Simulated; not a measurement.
# Sc: single points about a listed cell

Aim: see how energy, forces, stress and gap of Sc answer to further strains and shifts, distortions that keep the symmetry. Nothing is relaxed unless a step says so.

Method: DFT PBEsol, scalar-relativistic, plane waves, PAW.

1 further run of the same task is left out (set aside as unsound or not needed).

### 1 The starting structure

It takes space group P6_3/mmc (No. 194, hexagonal). The conventional cell has a = 3.309 Å, b = 3.309 Å, c = 5.268 Å, α = 90.00°, β = 90.00°, γ = 120.00°. Sc (site symmetry -6m2) is surrounded by 12 Sc at 3.25 to 3.31 Å.

Structure file:

```
CELL_PARAMETERS angstrom
3.30880 0.00000 0.00000
-1.65440 2.86550 0.00000
0.00000 0.00000 5.26800
ATOMIC_POSITIONS crystal
Sc 0.33333 0.66667 0.25000
Sc 0.66667 0.33333 0.75000
```

The structure comes from the Crystallography Open Database.

### 2 A distortion that keeps the symmetry

What differs from the listed cell: strain xx, yy, zz, yz, xz, xy = -1.4, -1.4, -2.9, +0.0, +0.0, +0.0 %.

input.yaml

```yaml
crystal:
  lattice:
    - [3.2632688382, 0.0, 0.0]
    - [-1.6316344191, 2.8260737132, 0.0]
    - [0.0, 0.0, 5.11649232]
  atoms:
    - { symbol: Sc, position: [0.3333333333, 0.6666666667, 0.25] }
    - { symbol: Sc, position: [0.6666666667, 0.3333333333, 0.75] }
basis:
  ecutwfc: 420
kpoints:
  mp_grid: { grid: [15, 15, 8] }
hamiltonian:
  xc: pbesol
scf:
  occupations: { method: gaussian, width: 0.1 }
output:
  forces: true
  stress: true
  eigenvalues: true
```

Standard output, cut to the lines that bear on the results:

```text
Warning: RAYON_NUM_THREADS=1 ignored (pool sized by the plan → 1); use --threads N
[...]
Pseudopotentials: kind: paw
Pseudopotential: Sc, paw, valence charge 11, recommended cutoff 420 eV (normal), Sc.paw
Functional definition: PBEsol
[...]
Crystal: 2 atoms, lattice volume = 47.186 Å³
Basis set: ecut = 420 eV, 953 PW (Γ), exchange–correlation on 48×48×72 points (8 copies of the dense FFT grid, shifted against one another)
Bands: 15, of which v1, the nominal top of the filled ones, is band 11 counted from 1 (10 counted from 0)
Symmetry: 24 space group operations
Space group: P63/mmc (ITA 194), of the structure as read, at distance tolerance 3.6e-5 Å
k-points: 135 of 1800
[...]
SCF iter   1: F=—  HF=-4222.750726 eV  |F-HF|=—  |Δ(HF+E_count)|=         —  Δρ=4.45e-3  dr2=8.96e-3  ethr=1.77e-3  ⟨swp⟩=3.2  Hψ=8306  notcnv=0
[...]
SCF iter   6: F=-4222.746960 eV  HF=-4222.746960 eV  |F-HF|=5.82e-11  |Δ(HF+E_count)|=  7.01e-10  Δρ=5.11e-7  dr2=1.02e-10  ethr=9.13e-12  ⟨swp⟩=1.3  Hψ=6255  notcnv=0
[...]
SCF converged after 6 iterations
Free energy (F): -4222.746960 eV
[...]
E sigma→0 (E₀):  -4222.737164 eV
Entropy (-TS):   -0.019593 eV (-9.796 meV/atom)
Fermi energy:    9.658214 eV
[...]
--- Forces (eV/Å), atoms counted from 1 ---
  atom   1  Sc     0.00000000    -0.00000000     0.00000000
  atom   2  Sc     0.00000000     0.00000000     0.00000000
[...]
--- Stress (GPa, compression-positive) ---
        0.425613       0.000000       0.000000
        0.000000       0.425613      -0.000000
        0.000000      -0.000000      -0.479576
  P = ⅓ Tr σ = 0.1239 GPa (1.239 kbar)
--- Band table (eV; the first three rows and the last of 135) ---
  k-point 0: bands = ["-39.4338", "-39.3486", "-18.3925", "-17.9887", "-17.9887", "-17.9136", "-17.9136", "-17.8856", "4.4464", "7.9443", "10.3252", "11.3072", "11.3072", "11.5399", "11.7769"]
[...]
```

Run time: 8.6 s. Hardware: 1 thread of an Arm CPU, shared host; peak memory 0.36 GiB.

### 3 A distortion of lower symmetry

The change: strain xx, yy, zz, yz, xz, xy = -0.4, +1.6, -3.7, +0.0, +4.0, +0.0 %; atoms moved by 0.10 Å root mean square, at most 0.10 Å.

input.yaml

```yaml
crystal:
  lattice:
    - [3.2961913773, 0.0, 0.1323519159]
    - [-1.6480956886, 2.9104627776, -0.0661759579]
    - [0.21072, 0.0, 5.07050268]
  atoms:
    - { symbol: Sc, position: [0.31588439, 0.6317687801, 0.25] }
    - { symbol: Sc, position: [0.68411561, 0.3682312199, 0.75] }
basis:
  ecutwfc: 420
kpoints:
  mp_grid: { grid: [12, 12, 8] }
hamiltonian:
  xc: pbesol
scf:
  occupations: { method: gaussian, width: 0.1 }
output:
  forces: true
  stress: true
  eigenvalues: true
```

Standard output, cut to the lines that bear on the results:

```text
Warning: RAYON_NUM_THREADS=1 ignored (pool sized by the plan → 1); use --threads N
[...]
[... 3 set-up lines as earlier in the session ...]
[...]
Crystal: 2 atoms, lattice volume = 48.562 Å³
Basis set: ecut = 420 eV, 969 PW (Γ), exchange–correlation on 48×48×72 points (8 copies of the dense FFT grid, shifted against one another)
Bands: 15, of which v1, the nominal top of the filled ones, is band 11 counted from 1 (10 counted from 0)
Symmetry: 4 space group operations
Space group: C2/c (ITA 15), of the structure as read, at distance tolerance 3.6e-5 Å
k-points: 320 of 1152
[...]
SCF iter   1: F=—  HF=-4222.664427 eV  |F-HF|=—  |Δ(HF+E_count)|=         —  Δρ=4.43e-3  dr2=8.68e-3  ethr=1.77e-3  ⟨swp⟩=3.1  Hψ=19849  notcnv=0
[...]
SCF iter   6: F=-4222.660774 eV  HF=-4222.660774 eV  |F-HF|=4.51e-10  |Δ(HF+E_count)|=  3.52e-10  Δρ=2.03e-6  dr2=1.06e-9  ethr=1.79e-10  ⟨swp⟩=2.2  Hψ=15014  notcnv=0
[...]
SCF converged after 6 iterations
Free energy (F): -4222.660774 eV
[...]
E sigma→0 (E₀):  -4222.650966 eV
Entropy (-TS):   -0.019616 eV (-9.808 meV/atom)
Fermi energy:    9.303193 eV
[...]
--- Forces (eV/Å), atoms counted from 1 ---
  atom   1  Sc     0.00000000     0.33982823     0.00000000
  atom   2  Sc    -0.00000000    -0.33982823    -0.00000000
[...]
--- Stress (GPa, compression-positive) ---
       -0.167896      -0.000000      -3.092424
       -0.000000      -4.320584      -0.000000
       -3.092423      -0.000000       0.394862
  P = ⅓ Tr σ = -1.3645 GPa (-13.645 kbar)
--- Band table (eV; the first three rows and the last of 320) ---
  k-point 0: bands = ["-39.8618", "-39.7694", "-18.8446", "-18.4447", "-18.4127", "-18.3728", "-18.3531", "-18.2973", "4.1729", "7.7138", "10.1680", "10.8773", "10.9069", "10.9321", "11.1521"]
[...]
```

It took 20 s on 1 thread of an Arm CPU, shared host; peak memory 0.45 GiB.

### 4 Summary of results

| step | case | energy (meV/atom) | pressure (GPa) | largest force (eV/Å) | gap on the mesh (eV) |
| --- | --- | --- | --- | --- | --- |
| 2 | a distortion that keeps the symmetry | +0.0 | 0.1 | 0.00 | 0.00 |
| 3 | a distortion of lower symmetry | +43.1* | -1.4 | 0.34 | 0.00 |

Energies are counted from step 2, with the smearing taken to zero; a star marks another k mesh, which can shift energies by itself, so starred rows don't rank against the others. A gap of 0.00 means none on the mesh at this level.

Among the distorted cells of the listed formula and level the largest force, 0.34 eV/Å, comes in step 3, shared by 2 atoms. The distorted cells of the listed formula and level show no gap on the mesh.
